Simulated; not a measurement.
# GaIr: element swaps in one structure, part 2 of 3

The structure type of GaIr is kept and its elements are changed: Ga → Al; Ir → Co. Wanted are volume, gap and formation energy of each.

DFT PBE, scalar-relativistic, plane waves, PAW. Earlier steps stand in the parts before.

## 7. A loose first relaxation (GaCo)

Input file input.yaml:

```yaml
crystal:
  lattice:
    - [2.9386601751, 0.0, 0.0]
    - [0.0, 2.9386601751, 0.0]
    - [0.0, 0.0, 2.9386601751]
  atoms:
    - { symbol: Ga, position: [0.0, 0.0, 0.0] }
    - { symbol: Co, position: [0.5, 0.5, 0.5], spin: 0.33 }
basis:
  ecutwfc: 420
kpoints:
  mp_grid: { grid: [6, 6, 6] }
hamiltonian:
  xc: pbe
scf:
  occupations: { method: gaussian, width: 0.1 }
output:
  forces: true
  stress: true
  eigenvalues: true
  populations: true
magnetization:
  spin_polarized: true
relax:
  adjacent_minimum: "off"
  f_tol: 0.05
  max_steps: 60
  cell: { stress_tol: 0.5 }
```

Output:

```text
Warning: RAYON_NUM_THREADS=1 ignored (pool sized by the plan → 1); use --threads N
Engine: dft, aarch64-unknown-linux-gnu
Pseudopotentials: kind: paw
Pseudopotential: Ga, paw, valence charge 13, recommended cutoff 420 eV (normal), Ga.paw
Pseudopotential: Co, paw, valence charge 17, recommended cutoff 420 eV (normal), Co.paw
Functional definition: PBE
  parameter kappa = 0.804
  parameter beta = 0.06672455060314922
  exchange = pbe_x(kappa = kappa, mu = beta*pi^2/3)
  correlation = pbe_c(beta = beta)
Crystal: 2 atoms, lattice volume = 25.377 Å³
Basis set: ecut = 420 eV, 485 PW (Γ), exchange–correlation on 40×40×40 points (8 copies of the dense FFT grid, shifted against one another)
Bands: 20, of which v1, the nominal top of the filled ones, is band 15 counted from 1 (14 counted from 0)
Symmetry: 48 space group operations
Space group: Pm-3m (ITA 221), of the structure as read, at distance tolerance 2.9e-5 Å
Magnetic group: BNS 221.92 (UNI 1594), of the structure as read, at distance tolerance 2.9e-5 Å
k-points: 20 of 216
Non-local potential: Ga, projectors of the file, l = 0: 2, l = 1: 2, l = 2: 3, l = 3: 1
Non-local potential: Co, projectors of the file, l = 0: 3, l = 1: 2, l = 2: 3, l = 3: 1
PAW form: soft (Blöchl's): semilocal exchange-correlation on the pseudo side does not see the compensation charge
PAW one-centre angular grid: Ga, 590 points (default); XC on 64 Gauss nodes
PAW one-centre angular grid: Co, 590 points (default); XC on 64 Gauss nodes
Initial density: superposition of atomic densities (chi_scale 0.1, normalization cell)
Starting moments: Σ|m| = 0.33 μB on 1 of 2 sites
Initial wavefunctions: pseudopotential atomic-orbital guess
Functional: x = pbe(κ = 0.804, μ = 0.2195149727645171), c = pbe(β = 0.06672455060314922)
iter 1 solved again at ethr=1.57e-3 eV; its pass at ethr=3.10e-3 eV (dr2=4.71e-1 eV) is discarded
SCF iter   1: F=—  HF=-8908.168572 eV  |F-HF|=—  |Δ(HF+E_count)|=         —  Δρ=3.06e-2 (↑2.42e-2 ↓3.06e-2)  dr2=4.70e-1  dr2_m=7.73e-3  M=0.250 μB ∫|m|=0.342 μB  β_m=0.30  ethr=1.57e-3  ⟨swp⟩=1.0  Hψ=4501  notcnv=0
Mixer restart at iter 1: flushing history
preconditioner: auto → none  [metal: Δε(μ)=0.037 eV  Ē_g=13.654 eV  σ=0.100 eV  W_gap=0.21  n_scr=6 (ndim 8)  ℏωp=34.6 eV  f_vac=0.000  D(μ)=1.43/eV (n_scr^D=18)  sad-step TF]
SCF iter   2: F=—  HF=-8908.485737 eV  |F-HF|=—  |Δ(HF+E_count)|=   3.17e-1  Δρ=2.09e-2 (↑1.81e-2 ↓2.09e-2)  dr2=3.84e-1  dr2_m=4.36e-3  M=0.251 μB ∫|m|=0.345 μB  β_m=0.42  ethr=1.57e-3  ⟨swp⟩=2.0  Hψ=984  notcnv=0
SCF iter   3: F=—  HF=-8909.163961 eV  |F-HF|=—  |Δ(HF+E_count)|=   6.78e-1  Δρ=1.30e-2 (↑1.01e-2 ↓1.30e-2)  dr2=5.37e-2  dr2_m=1.94e-3  M=0.250 μB ∫|m|=0.348 μB  β_m=0.51  ethr=1.28e-3  ⟨swp⟩=2.8  Hψ=1385  notcnv=0
SCF iter   4: F=—  HF=-8909.492189 eV  |F-HF|=—  |Δ(HF+E_count)|=         —  Δρ=1.17e-2 (↑1.17e-2 ↓1.09e-2)  dr2=1.20e-1  dr2_m=4.43e-4  M=0.251 μB ∫|m|=0.352 μB  β_m=0.51  ethr=1.79e-4  ⟨swp⟩=2.1  Hψ=1697  notcnv=0  defer=18
Mixer restart at iter 4: flushing history
SCF iter   5: F=—  HF=-8909.671856 eV  |F-HF|=—  |Δ(HF+E_count)|=   1.80e-1  Δρ=1.54e-2 (↑1.50e-2 ↓1.54e-2)  dr2=1.26e-1  dr2_m=1.20e-4  M=0.249 μB ∫|m|=0.353 μB  β_m=0.39  ethr=1.79e-4  ⟨swp⟩=2.8  Hψ=1673  notcnv=0  defer=20
SCF iter   6: F=—  HF=-8909.620351 eV  |F-HF|=—  |Δ(HF+E_count)|=   5.15e-2  Δρ=2.65e-3 (↑2.65e-3 ↓2.46e-3)  dr2=4.77e-3  dr2_m=1.09e-4  M=0.250 μB ∫|m|=0.355 μB  β_m=0.47  ethr=1.79e-4  ⟨swp⟩=2.3  Hψ=1576  notcnv=0  defer=24
SCF iter   7: F=—  HF=-8909.644315 eV  |F-HF|=—  |Δ(HF+E_count)|=   2.40e-2  Δρ=2.52e-3 (↑2.52e-3 ↓1.99e-3)  dr2=5.17e-3  dr2_m=3.63e-5  M=0.251 μB ∫|m|=0.357 μB  β_m=0.47  ethr=1.59e-5  ⟨swp⟩=2.0  Hψ=1230  notcnv=0  defer=24
SCF iter   8: F=—  HF=-8909.652836 eV  |F-HF|=—  |Δ(HF+E_count)|=   8.52e-3  Δρ=1.18e-3 (↑1.18e-3 ↓8.69e-4)  dr2=9.41e-4  dr2_m=6.79e-6  M=0.251 μB ∫|m|=0.358 μB  β_m=0.61  ethr=1.59e-5  ⟨swp⟩=2.1  Hψ=1048  notcnv=0  defer=24
SCF iter   9: F=—  HF=-8909.653879 eV  |F-HF|=—  |Δ(HF+E_count)|=   1.04e-3  Δρ=2.52e-4 (↑2.52e-4 ↓1.68e-4)  dr2=4.09e-5  dr2_m=4.48e-7  M=0.251 μB ∫|m|=0.359 μB  β_m=0.80  ethr=3.14e-6  ⟨swp⟩=2.0  Hψ=1001  notcnv=0  defer=24
SCF iter  10: F=—  HF=-8909.653925 eV  |F-HF|=—  |Δ(HF+E_count)|=   4.59e-5  Δρ=4.11e-5 (↑4.11e-5 ↓2.48e-5)  dr2=1.02e-6  dr2_m=1.83e-8  M=0.251 μB ∫|m|=0.359 μB  β_m=0.90  ethr=1.36e-7  ⟨swp⟩=2.0  Hψ=1304  notcnv=0  defer=24
SCF iter  11: F=—  HF=-8909.653926 eV  |F-HF|=—  |Δ(HF+E_count)|=   9.51e-7  Δρ=1.48e-6 (↑1.18e-6 ↓1.48e-6)  dr2=3.79e-10  dr2_m=1.32e-11  M=0.251 μB ∫|m|=0.359 μB  β_m=0.87  ethr=3.38e-9  ⟨swp⟩=2.0  Hψ=1138  notcnv=0  defer=23
SCF iter  12: F=-8909.653926 eV  HF=-8909.653926 eV  |F-HF|=4.62e-10  |Δ(HF+E_count)|=  3.00e-10  Δρ=9.71e-7 (↑9.71e-7 ↓7.86e-7)  dr2=5.20e-10  dr2_m=2.58e-12  M=0.251 μB ∫|m|=0.359 μB  ethr=1.26e-12  ⟨swp⟩=3.6  Hψ=2819  notcnv=0
SCF 1 converged in 12 iterations: F = -8909.653926 eV  dr2 = 5.20e-10
relax step   1: F+E_penalty+E_count = -8909.65392554 eV  Δ(F+E_penalty+E_count) = +0.000e0 eV  max|allowed force component| = 2.771e-29 eV/Å  Δτ_max = 0.0000 Å  P = -8.860 GPa  Ω = 25.377 Å³  (12 SCF iters, dr2 threshold 1.00e-7 eV, accepted)
Crystal: 2 atoms, lattice volume = 24.334 Å³
Basis set: ecut = 420 eV, 461 PW (Γ), exchange–correlation on 40×40×40 points (8 copies of the dense FFT grid, shifted against one another)
Initial density: handed on by an earlier stage of this run
Starting moments: Σ|m| = 0.33 μB on 1 of 2 sites; this step starts from the density that it was given
Initial wavefunctions: those handed on with the density
iter 1 solved again at ethr=3.44e-5 eV; its pass at ethr=3.10e-3 eV (dr2=1.03e-2 eV) is discarded
SCF iter   1: F=—  HF=-8909.693485 eV  |F-HF|=—  |Δ(HF+E_count)|=         —  Δρ=4.66e-3 (↑4.66e-3 ↓3.80e-3)  dr2=1.07e-2  dr2_m=5.61e-5  M=0.248 μB ∫|m|=0.349 μB  β_m=0.30  ethr=3.44e-5  ⟨swp⟩=1.2  Hψ=4298  notcnv=0
preconditioner: auto → none  [metal: Δε(μ)=0.040 eV  Ē_g=14.847 eV  σ=0.100 eV  W_gap=0.22  n_scr=6 (ndim 8)  ℏωp=35.3 eV  f_vac=0.000  D(μ)=1.23/eV (n_scr^D=6)]
SCF iter   2: F=—  HF=-8909.688219 eV  |F-HF|=—  |Δ(HF+E_count)|=   5.27e-3  Δρ=1.34e-3 (↑9.95e-4 ↓1.34e-3)  dr2=7.44e-4  dr2_m=1.72e-5  M=0.249 μB ∫|m|=0.350 μB  β_m=0.28  ethr=3.44e-5  ⟨swp⟩=2.1  Hψ=1179  notcnv=0
SCF iter   3: F=—  HF=-8909.689358 eV  |F-HF|=—  |Δ(HF+E_count)|=   1.14e-3  Δρ=7.85e-4 (↑5.62e-4 ↓7.85e-4)  dr2=2.56e-4  dr2_m=1.23e-5  M=0.249 μB ∫|m|=0.350 μB  β_m=0.56  ethr=2.48e-6  ⟨swp⟩=2.0  Hψ=1004  notcnv=0
SCF iter   4: F=—  HF=-8909.691666 eV  |F-HF|=—  |Δ(HF+E_count)|=   2.31e-3  Δρ=7.10e-4 (↑5.52e-4 ↓7.10e-4)  dr2=3.21e-4  dr2_m=1.53e-6  M=0.248 μB ∫|m|=0.349 μB  β_m=0.77  ethr=8.52e-7  ⟨swp⟩=2.8  Hψ=1382  notcnv=0
SCF iter   5: F=—  HF=-8909.692637 eV  |F-HF|=—  |Δ(HF+E_count)|=   9.70e-4  Δρ=6.23e-4 (↑5.34e-4 ↓6.23e-4)  dr2=2.17e-4  dr2_m=4.85e-7  M=0.248 μB ∫|m|=0.348 μB  β_m=0.74  ethr=8.52e-7  ⟨swp⟩=2.0  Hψ=1207  notcnv=0
SCF iter   6: F=—  HF=-8909.692952 eV  |F-HF|=—  |Δ(HF+E_count)|=   3.15e-4  Δρ=1.29e-4 (↑5.88e-5 ↓1.29e-4)  dr2=7.00e-6  dr2_m=2.94e-7  M=0.248 μB ∫|m|=0.348 μB  β_m=0.87  ethr=7.23e-7  ⟨swp⟩=2.0  Hψ=1414  notcnv=0
SCF iter   7: F=—  HF=-8909.692980 eV  |F-HF|=—  |Δ(HF+E_count)|=   2.79e-5  Δρ=3.92e-5 (↑3.92e-5 ↓1.61e-5)  dr2=4.06e-7  dr2_m=3.70e-8  M=0.248 μB ∫|m|=0.347 μB  β_m=0.94  ethr=2.33e-8  ⟨swp⟩=2.1  Hψ=1465  notcnv=0
SCF iter   8: F=—  HF=-8909.692980 eV  |F-HF|=—  |Δ(HF+E_count)|=   4.15e-8  Δρ=1.32e-5 (↑1.32e-5 ↓8.18e-6)  dr2=7.85e-8  dr2_m=1.45e-9  M=0.248 μB ∫|m|=0.347 μB  β_m=0.97  ethr=1.35e-9  ⟨swp⟩=1.6  Hψ=892  notcnv=0
SCF iter   9: F=-8909.692980 eV  HF=-8909.692980 eV  |F-HF|=3.49e-8  |Δ(HF+E_count)|=   5.64e-8  Δρ=7.30e-6 (↑7.30e-6 ↓7.27e-6)  dr2=4.01e-8  dr2_m=1.60e-12  M=0.248 μB ∫|m|=0.347 μB  ethr=2.62e-10  ⟨swp⟩=2.5  Hψ=2630  notcnv=0
SCF 2 converged in 9 iterations: F = -8909.692980 eV  dr2 = 4.01e-8
relax step   2: F+E_penalty+E_count = -8909.69297981 eV  Δ(F+E_penalty+E_count) = -3.905e-2 eV  max|allowed force component| = 6.327e-30 eV/Å  Δτ_max = 0.0000 Å  P = -2.647 GPa  Ω = 24.334 Å³  energy of the carried Pulay correction = +7.412e-4 eV  (9 SCF iters, dr2 threshold 2.00e-7 eV, accepted)
Crystal: 2 atoms, lattice volume = 23.915 Å³
iter 1 solved again at ethr=6.65e-6 eV; its pass at ethr=3.10e-3 eV (dr2=2.00e-3 eV) is discarded
SCF iter   1: F=—  HF=-8909.696432 eV  |F-HF|=—  |Δ(HF+E_count)|=         —  Δρ=2.01e-3 (↑2.01e-3 ↓1.63e-3)  dr2=1.97e-3  dr2_m=1.03e-5  M=0.247 μB ∫|m|=0.343 μB  β_m=0.65  ethr=6.65e-6  ⟨swp⟩=1.2  Hψ=4284  notcnv=0
preconditioner: auto → none  [metal: Δε(μ)=0.041 eV  Ē_g=15.001 eV  σ=0.100 eV  W_gap=0.22  n_scr=6 (ndim 8)  ℏωp=35.6 eV  f_vac=0.000  D(μ)=1.25/eV (n_scr^D=6)]
SCF iter   2: F=—  HF=-8909.696232 eV  |F-HF|=—  |Δ(HF+E_count)|=   1.99e-4  Δρ=2.91e-3 (↑2.91e-3 ↓2.88e-3)  dr2=4.55e-3  dr2_m=2.65e-7  M=0.247 μB ∫|m|=0.344 μB  β_m=0.27  ethr=6.57e-6  ⟨swp⟩=2.0  Hψ=1534  notcnv=0  recentre
SCF iter   3: F=—  HF=-8909.695656 eV  |F-HF|=—  |Δ(HF+E_count)|=   5.77e-4  Δρ=3.00e-4 (↑2.45e-4 ↓3.00e-4)  dr2=4.25e-5  dr2_m=1.38e-6  M=0.247 μB ∫|m|=0.344 μB  β_m=0.54  ethr=6.57e-6  ⟨swp⟩=2.0  Hψ=1431  notcnv=0
SCF iter   4: F=—  HF=-8909.696123 eV  |F-HF|=—  |Δ(HF+E_count)|=   4.67e-4  Δρ=3.63e-4 (↑1.93e-4 ↓3.63e-4)  dr2=5.82e-5  dr2_m=1.72e-6  M=0.247 μB ∫|m|=0.343 μB  β_m=0.54  ethr=1.42e-7  ⟨swp⟩=2.6  Hψ=1341  notcnv=0
SCF iter   5: F=—  HF=-8909.696316 eV  |F-HF|=—  |Δ(HF+E_count)|=   1.94e-4  Δρ=2.40e-4 (↑1.26e-4 ↓2.40e-4)  dr2=2.50e-5  dr2_m=7.63e-7  M=0.246 μB ∫|m|=0.342 μB  β_m=0.68  ethr=1.42e-7  ⟨swp⟩=2.9  Hψ=1401  notcnv=0
SCF iter   6: F=—  HF=-8909.696393 eV  |F-HF|=—  |Δ(HF+E_count)|=   7.71e-5  Δρ=4.32e-5 (↑2.62e-5 ↓4.32e-5)  dr2=6.93e-7  dr2_m=6.13e-8  M=0.246 μB ∫|m|=0.342 μB  β_m=0.66  ethr=8.35e-8  ⟨swp⟩=2.0  Hψ=1408  notcnv=0
SCF iter   7: F=—  HF=-8909.696396 eV  |F-HF|=—  |Δ(HF+E_count)|=   2.31e-6  Δρ=2.49e-5 (↑4.80e-6 ↓2.49e-5)  dr2=1.22e-7  dr2_m=3.85e-8  M=0.246 μB ∫|m|=0.342 μB  β_m=0.79  ethr=2.31e-9  ⟨swp⟩=2.0  Hψ=1254  notcnv=0
SCF iter   8: F=—  HF=-8909.696397 eV  |F-HF|=—  |Δ(HF+E_count)|=   9.75e-7  Δρ=8.21e-6 (↑8.21e-6 ↓2.45e-6)  dr2=1.87e-8  dr2_m=1.88e-9  M=0.246 μB ∫|m|=0.342 μB  β_m=0.90  ethr=4.06e-10  ⟨swp⟩=2.6  Hψ=1433  notcnv=0
SCF iter   9: F=-8909.696397 eV  HF=-8909.696397 eV  |F-HF|=7.87e-8  |Δ(HF+E_count)|=   4.23e-8  Δρ=1.14e-5 (↑1.14e-5 ↓1.07e-5)  dr2=8.91e-8  dr2_m=2.77e-11  M=0.246 μB ∫|m|=0.342 μB  ethr=6.23e-11  ⟨swp⟩=2.2  Hψ=2306  notcnv=0
SCF 3 converged in 9 iterations: F = -8909.696397 eV  dr2 = 8.91e-8
relax step   3: F+E_penalty+E_count = -8909.69639672 eV  Δ(F+E_penalty+E_count) = -3.417e-3 eV  max|allowed force component| = 5.101e-29 eV/Å  Δτ_max = 0.0000 Å  P = +0.316 GPa  Ω = 23.915 Å³  energy of the carried Pulay correction = +1.048e-3 eV  (9 SCF iters, dr2 threshold 2.00e-7 eV, accepted)
Initial wavefunctions: pseudopotential atomic-orbital guess (no wavefunctions were taken with the density)
iter 1 solved again at ethr=2.25e-8 eV; its pass at ethr=3.10e-3 eV (dr2=6.74e-6 eV) is discarded
SCF iter   1: F=—  HF=-8909.695334 eV  |F-HF|=—  |Δ(HF+E_count)|=         —  Δρ=1.41e-4 (↑1.35e-4 ↓1.41e-4)  dr2=2.43e-6  dr2_m=4.61e-9  M=0.246 μB ∫|m|=0.342 μB  β_m=0.65  ethr=2.25e-8  ⟨swp⟩=3.1  Hψ=5848  notcnv=0
preconditioner: auto → none  [metal: Δε(μ)=0.041 eV  Ē_g=15.017 eV  σ=0.100 eV  W_gap=0.22  n_scr=6 (ndim 8)  ℏωp=35.6 eV  f_vac=0.000  D(μ)=1.25/eV (n_scr^D=6)]
SCF iter   2: F=—  HF=-8909.695334 eV  |F-HF|=—  |Δ(HF+E_count)|=   5.19e-7  Δρ=5.92e-5 (↑5.92e-5 ↓5.76e-5)  dr2=1.45e-6  dr2_m=3.97e-9  M=0.246 μB ∫|m|=0.341 μB  β_m=0.50  ethr=8.09e-9  ⟨swp⟩=2.0  Hψ=1398  notcnv=0
SCF iter   3: F=—  HF=-8909.695334 eV  |F-HF|=—  |Δ(HF+E_count)|=   2.20e-7  Δρ=4.33e-5 (↑4.11e-5 ↓4.33e-5)  dr2=4.87e-7  dr2_m=4.51e-10  M=0.246 μB ∫|m|=0.341 μB  β_m=0.46  ethr=4.82e-9  ⟨swp⟩=2.0  Hψ=1299  notcnv=0
SCF iter   4: F=—  HF=-8909.695334 eV  |F-HF|=—  |Δ(HF+E_count)|=   8.71e-8  Δρ=7.57e-6 (↑7.57e-6 ↓5.37e-6)  dr2=2.43e-8  dr2_m=6.65e-10  M=0.246 μB ∫|m|=0.341 μB  β_m=0.41  ethr=1.62e-9  ⟨swp⟩=2.0  Hψ=1322  notcnv=0
SCF iter   5: F=—  HF=-8909.695334 eV  |F-HF|=—  |Δ(HF+E_count)|=   3.87e-9  Δρ=2.75e-6 (↑1.49e-6 ↓2.75e-6)  dr2=1.22e-9  dr2_m=3.85e-10  M=0.246 μB ∫|m|=0.341 μB  β_m=0.68  ethr=8.11e-11  ⟨swp⟩=2.1  Hψ=1211  notcnv=0
SCF iter   6: F=-8909.695334 eV  HF=-8909.695334 eV  |F-HF|=1.06e-10  |Δ(HF+E_count)|=  1.96e-10  Δρ=6.37e-7 (↑6.37e-7 ↓2.07e-7)  dr2=1.16e-10  dr2_m=1.18e-11  M=0.246 μB ∫|m|=0.341 μB  ethr=4.08e-12  ⟨swp⟩=2.4  Hψ=2598  notcnv=0
SCF 4 converged in 6 iterations: F = -8909.695334 eV  dr2 = 1.16e-10
relax step   4: F+E_penalty+E_count = -8909.69533361 eV  Δ(F+E_penalty+E_count) = +1.063e-3 eV  max|allowed force component| = 3.300e-29 eV/Å  Δτ_max = 0.0000 Å  P = +0.329 GPa  Ω = 23.915 Å³  stress off target by 3.29e-1 GPa  SCF on the basis re-selected at this cell (its energy is not comparable with the rows above)  (6 SCF iters)
basis re-selected at this cell: Δ(F+E_penalty+E_count) = +1.063e-3 eV, ΔP = +0.013 GPa vs the last step (what re-selecting the basis moved, of the pressure what is left beyond the Pulay correction that the steps carried, after the strain that the cell walked since its last selection, with what the two solves' SCF thresholds leave and, on support functions, any second-order correction that the steps lacked; it is no measure of the basis error at this ecutwfc). This SCF's stress stands 3.29e-1 GPa from its target on what of the cell is left free (relax.cell.stress_tol is 5.00e-1 GPa) and its largest allowed force component is 3.30e-29 eV/Å (relax.f_tol is 5.00e-2 eV/Å): within both
SCF converged after 6 iterations
Magnetization: 0.2459 μB (15.1229 up, 14.8771 down)
Absolute magnetization: 0.3411 μB (∫|ρ↑−ρ↓|, with the PAW one-centre terms)
Spin contamination: 0.0060 ħ² per cell (⟨S²⟩ above its minimum at these occupations)
Per-site moments (μB) at R_I (Å): [(-0.01430689541533566, 1.0292264975856915), (0.29163522919316504, 1.0292264975856915)]
Free energy (F): -8909.695334 eV
Harris-Foulkes:  -8909.695334 eV  (|F-HF|=1.06e-10)
Internal energy: -8909.689076 eV  (E = F + TS)
E sigma→0 (E₀):  -8909.692205 eV
Entropy (-TS):   -0.006257 eV (-3.129 meV/atom)
Fermi energy:    16.738574 eV
--- Per-component energies (eV) ---
  E_band       = -218.378604
  E_kinetic    = 573.247088
  E_local      = -4489.914448  (includes V_loc(G=0)·N_el)
  E_nonlocal   = 884.566313
  E_hartree    = 1992.933691
  E_xc         = -228.899713
  E_vxc        = -264.438111  (∫ρ·V_xc dr)
  E_paw        = -3508.438922  (= ΣΔE_a)
  E_vpaw       = -907.707439  (= ΣTr[D̂ρ^β])
  E_aug_tail   = -0.000024  (compensation charges beyond the density's cutoff)
  E_ewald      = -4133.183062
  E_smearing   = -0.006257  (= −TS)
  E_closure    = -0.000000  (closes the sum)
  Σ components = -8909.695334   (vs F -8909.695334, Δ=0.00e0)
--- Forces (eV/Å), atoms counted from 1 ---
  atom   1  Ga     0.00000000     0.00000000    -0.00000000
  atom   2  Co     0.00000000     0.00000000    -0.00000000
  max |Σ_I F_I| component: 6.86e-29 eV/Å
--- Stress (GPa, compression-positive) ---
        0.328537       0.000000      -0.000000
        0.000000       0.328537       0.000000
       -0.000000       0.000000       0.328537
  P = ⅓ Tr σ = 0.3285 GPa (3.285 kbar)
--- Band table (eV; the first three rows and the last of 40) ---
  k-point 0 ↑: bands = ["-78.0175", "-41.3209", "-41.3209", "-41.3209", "1.7043", "1.7043", "2.0494", "2.0494", "2.0494", "4.7800", "14.0936", "14.0936", "16.0163", "16.0163", "16.0163", "22.0216", "22.0216", "22.0216", "27.7562", "27.7562"]
  k-point 1 ↑: bands = ["-78.0168", "-41.3303", "-41.3201", "-41.3201", "1.7180", "1.7712", "2.0247", "2.0247", "2.0551", "5.3046", "13.9488", "14.1453", "15.7144", "15.7144", "16.0178", "19.2483", "22.8987", "22.8987", "27.8605", "28.7223"]
  k-point 2 ↑: bands = ["-78.0155", "-41.3491", "-41.3187", "-41.3187", "1.7454", "1.8968", "1.9759", "1.9759", "2.0665", "6.8614", "12.4239", "14.2524", "15.2255", "15.2255", "16.0207", "16.9810", "25.0995", "25.0995", "28.1498", "29.4647"]
  k-point 19 ↓: bands = ["-77.6559", "-41.0061", "-41.0061", "-41.0061", "1.7832", "1.7832", "1.7832", "2.2073", "2.2073", "12.7803", "12.7803", "12.7803", "16.8967", "16.8967", "17.4652", "20.6361", "20.6361", "20.6361", "21.6502", "21.6502"]
--- Relaxed structure (3 steps of the walk, 3 accepted, 1 SCFs on fresh bases) ---
  F+E_penalty+E_count = -8909.69533361 eV   max|allowed force component| = 3.300e-29 eV/Å   (the final SCF, on the basis selected at the relaxed cell)
  cell:  # Å, volume = 23.9149 Å³
    - [2.8810870081851867, -5.456801509097168e-34, 1.2839532962581572e-34]
    - [-3.2098832406453945e-35, 2.8810870081851867, 0.0]
    - [1.2839532962581572e-34, 0.0, 2.8810870081851867]
  atoms:
    - { symbol: Ga, position: [-3.104488553803008e-49, 8.194877767061185e-36, 8.19221103168689e-36] }
    - { symbol: Co, position: [0.49999999999999994, 0.49999999999999994, 0.49999999999999994] }
--- Löwdin populations: 2 sites ---
  site symbol       q [e]    m [muB]
     0     Ga     13.3950    -0.0326
     1     Co     16.4786     0.2882
  spilling = 0.004213 (of n_electrons = 30.000000)
```

Wall time 7.2 s (1 thread of an Arm CPU, shared host); peak memory 0.3 GiB.

The steps of the relaxation:

```csv
step,E - E(step 1) (eV/cell),largest force component (eV/Å),pressure (GPa),volume (Å³)
1,0.0000,0.0000,-8.86,25.38
2,-0.0391,0.0000,-2.65,24.33
3,-0.0425,0.0000,0.32,23.91
4,-0.0414,0.0000,0.33,23.91
```

Step 1 is the start. Step 4 repeats the geometry before it on a plane-wave basis chosen anew for that cell, so its energy need not be comparable with the rows above.

|  | before | after | change |
| --- | --- | --- | --- |
| a (Å) | 2.939 | 2.881 | -2.0 % |
| b (Å) | 2.939 | 2.881 | -2.0 % |
| c (Å) | 2.939 | 2.881 | -2.0 % |
| volume (Å³/atom) | 12.69 | 11.96 | -5.8 % |
| shortest distance (Å) | 2.545 | 2.495 | -2.0 % |
| space group (0.01 Å) | Pm-3m | Pm-3m | same |

Forces and stress were held to the start's 48 operations: a distortion of lower symmetry was not tested.

Site by site:

```csv
atom,moment in the atom's sphere (μB),Löwdin electrons
Ga1,-0.01,13.40
Co2,0.29,16.48
```

(Part 2 of 3 ends here.)
